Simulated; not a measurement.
**GaBr+ (quartet): relaxing a cheap start**

Where does this start of GaBr+ (quartet) end when it is relaxed?

Method: UKS PBE0/def2-TZVP; program: unnamed code, Gaussian basis.

## (1) The system as given

2 atoms, charge 1, spin multiplicity 4.

Atoms are counted from 1 here; the program's logs count them from 0.

Bond lengths: Ga1–Br2 2.251 Å.

As a file:

| atom | x (Å) | y (Å) | z (Å) |
| --- | --- | --- | --- |
| Ga1 | 0.0000 | 0.0000 | 0.0000 |
| Br2 | 0.0000 | 0.0000 | 2.2506 |

The start is set by covalent radii. Sticks and bond lists go by distance. No spin-orbit coupling is included. 

## (2) The run

File in.yaml:

```yaml
crystal:
  periodic: [false, false, false]
  atoms:
    - {symbol: Ga, position_ang: [0.000000, 0.000000, 0.000000]}
    - {symbol: Br, position_ang: [0.000000, 0.000000, 2.250600]}
basis:
  gaussian: {orbitals: def2-TZVP}
total_charge: 1
magnetization: {spin_polarized: true, initial_magnetization: 3}
hamiltonian: {xc: pbe0}
relax: {f_tol: 0.004, max_steps: 80}
```

On the command line:

```
$ dft run in.yaml --threads 1 --pin off --events-out ev --progress --plain --max-ram 2176MiB
```

The program printed:

```text
Functional definition: PBE0
  name "PBE0"
  cite "Adamo & Barone, J. Chem. Phys. 110, 6158 (1999) doi:10.1063/1.478522"
  cite "Perdew, Burke & Ernzerhof, Phys. Rev. Lett. 77, 3865 (1996) doi:10.1103/PhysRevLett.77.3865"
  parent pbe
  parameter a = 0.25
  parameter kappa = 0.804
  parameter beta = 0.06672455060314922
  exchange = (1 - a)*pbe_x(kappa = kappa, mu = beta*pi^2/3) + a*exact_x
  correlation = pbe_c(beta = beta)
678 factors; integrals over basis functions are off by at most 2.1e-4 eV
mean field evaluation 1: about -122395.2090 eV, gradient 1.6e1 eV
mean field evaluation 2: about -122395.4552 eV, gradient 1.8e1 eV
mean field evaluation 4: about -122396.4202 eV, gradient 1.0e0 eV
mean field evaluation 8: about -122396.4470 eV, gradient 1.6e-2 eV
mean field evaluation 16: about -122396.4470 eV, gradient 3.2e-5 eV
mean field evaluation 32: about -122396.6462 eV, gradient 4.4e-6 eV
mean field -122396.64624721 eV, -4497.9937861583 hartree, gradient 4.4e-6 eV, S^2 3.755106; 4 other end points of the search recorded, 0 dependent functions left out
the calculation of the forces begins
reference -122396.64627129 eV, -4497.9937870435 hartree; 34, 31 occupied and 62, 65 virtual orbitals, 678 factors
relax step   1: F+E_penalty+E_count = -122396.64624721 eV  Δ(F+E_penalty+E_count) = +0.000e0 eV  max|allowed force component| = 2.822e0 eV/Å  Δτ_max = 0.0000 Å  (178 SCF iters, accepted)
these checks for a lower state are left out or cut short: starts, cluster_reference, orbital_swaps, neighbouring_geometries, increment
678 factors; integrals over basis functions are off by at most 3.2e-4 eV
mean field evaluation 64: about -122396.9407 eV, gradient 6.5e-4 eV
mean field -122396.94065678 eV, -4498.0046055105 hartree, gradient 8.8e-6 eV, S^2 3.755671; 0 other end points of the search recorded, 0 dependent functions left out
the calculation of the forces begins
reference -122396.94068094 eV, -4498.0046063984 hartree; 34, 31 occupied and 62, 65 virtual orbitals, 678 factors
relax step   2: F+E_penalty+E_count = -122396.94065678 eV  Δ(F+E_penalty+E_count) = -2.944e-1 eV  max|allowed force component| = 6.604e-1 eV/Å  Δτ_max = 0.0912 Å  (49 SCF iters, accepted)
these checks for a lower state are left out or cut short: starts, cluster_reference, orbital_swaps, neighbouring_geometries, increment
678 factors; integrals over basis functions are off by at most 3.8e-4 eV
mean field -122396.97042971 eV, -4498.0056996454 hartree, gradient 2.9e-6 eV, S^2 3.756052; 0 other end points of the search recorded, 0 dependent functions left out
the calculation of the forces begins
reference -122396.97045394 eV, -4498.0057005360 hartree; 34, 31 occupied and 62, 65 virtual orbitals, 678 factors
relax step   3: F+E_penalty+E_count = -122396.97042971 eV  Δ(F+E_penalty+E_count) = -2.977e-2 eV  max|allowed force component| = 9.879e-2 eV/Å  Δτ_max = 0.0409 Å  (52 SCF iters, accepted)
these checks for a lower state are left out or cut short: starts, cluster_reference, orbital_swaps, neighbouring_geometries, increment
678 factors; integrals over basis functions are off by at most 4.0e-4 eV
mean field -122396.97129141 eV, -4498.0057313124 hartree, gradient 2.9e-6 eV, S^2 3.756154; 0 other end points of the search recorded, 0 dependent functions left out
the calculation of the forces begins
reference -122396.97131566 eV, -4498.0057322037 hartree; 34, 31 occupied and 62, 65 virtual orbitals, 678 factors
relax step   4: F+E_penalty+E_count = -122396.97129141 eV  Δ(F+E_penalty+E_count) = -8.617e-4 eV  max|allowed force component| = 8.616e-3 eV/Å  Δτ_max = 0.0097 Å  (54 SCF iters, accepted)
these checks for a lower state are left out or cut short: starts, cluster_reference, orbital_swaps, neighbouring_geometries, increment
678 factors; integrals over basis functions are off by at most 4.0e-4 eV
mean field evaluation 96: about -122396.9713 eV, gradient 6.4e-5 eV
mean field -122396.97129840 eV, -4498.0057315693 hartree, gradient 9.3e-6 eV, S^2 3.756146; 0 other end points of the search recorded, 0 dependent functions left out
the calculation of the forces begins
reference -122396.97132265 eV, -4498.0057324606 hartree; 34, 31 occupied and 62, 65 virtual orbitals, 678 factors
relax step   5: F+E_penalty+E_count = -122396.97129840 eV  Δ(F+E_penalty+E_count) = -6.993e-6 eV  max|allowed force component| = 5.628e-5 eV/Å  Δτ_max = 0.0008 Å  (43 SCF iters, accepted)
678 factors; integrals over basis functions are off by at most 4.0e-4 eV
mean field evaluation 128: about -122396.9426 eV, gradient 9.2e-1 eV
mean field -122396.97129840 eV, -4498.0057315693 hartree, gradient 9.3e-6 eV, S^2 3.756146; 6 other end points of the search recorded, 0 dependent functions left out
the calculation of the forces begins
reference -122396.97132265 eV, -4498.0057324606 hartree; 34, 31 occupied and 62, 65 virtual orbitals, 678 factors
Total energy: -122396.97132265 eV, -4498.0057324606 hartree
Atom 0 at     0.000000     0.000000    -0.141007 Å, force    -0.000000    -0.000000     0.000056 eV/Å
Atom 1 at    -0.000000    -0.000000     2.391607 Å, force     0.000000     0.000000    -0.000056 eV/Å
Dipole moment:     0.000000    -0.000000    -0.173312 e Å
```

Run time: 43 s. Hardware: 1 thread of Intel Xeon Platinum 8488C, shared host; peak memory 0.28 GiB.

The steps of the relaxation:

| step | energy from step 1 (eV) | largest force component (eV/Å) |
| --- | --- | --- |
| 1 | 0.0000 | 2.8221 |
| 2 | -0.2944 | 0.6604 |
| 3 | -0.3242 | 0.0988 |
| 4 | -0.3250 | 0.0086 |
| 5 | -0.3251 | 0.0001 |

The bond:

| bond | before (Å) | after (Å) | change (Å) |
| --- | --- | --- | --- |
| Ga1–Br2 | 2.251 | 2.533 | +0.282 |

Mulliken charges at the end point, from the report:

| atom | value (e) |
| --- | --- |
| Ga1 | 0.56 |
| Br2 | 0.44 |

At the end: Bond lengths: Ga1–Br2 2.533 Å.

## (3) Summary of results

| quantity | value |
| --- | --- |
| steps | 5 |
| energy gained | 0.325 eV |
| shift from the start (rms) | 0.141 Å |
| total energy | -122396.9713 eV |
| ⟨S²⟩ | 3.756 |

**Reading.** The bonds of the start are those of the end. Ga1–Br2 went from 2.251 to 2.533 Å. 
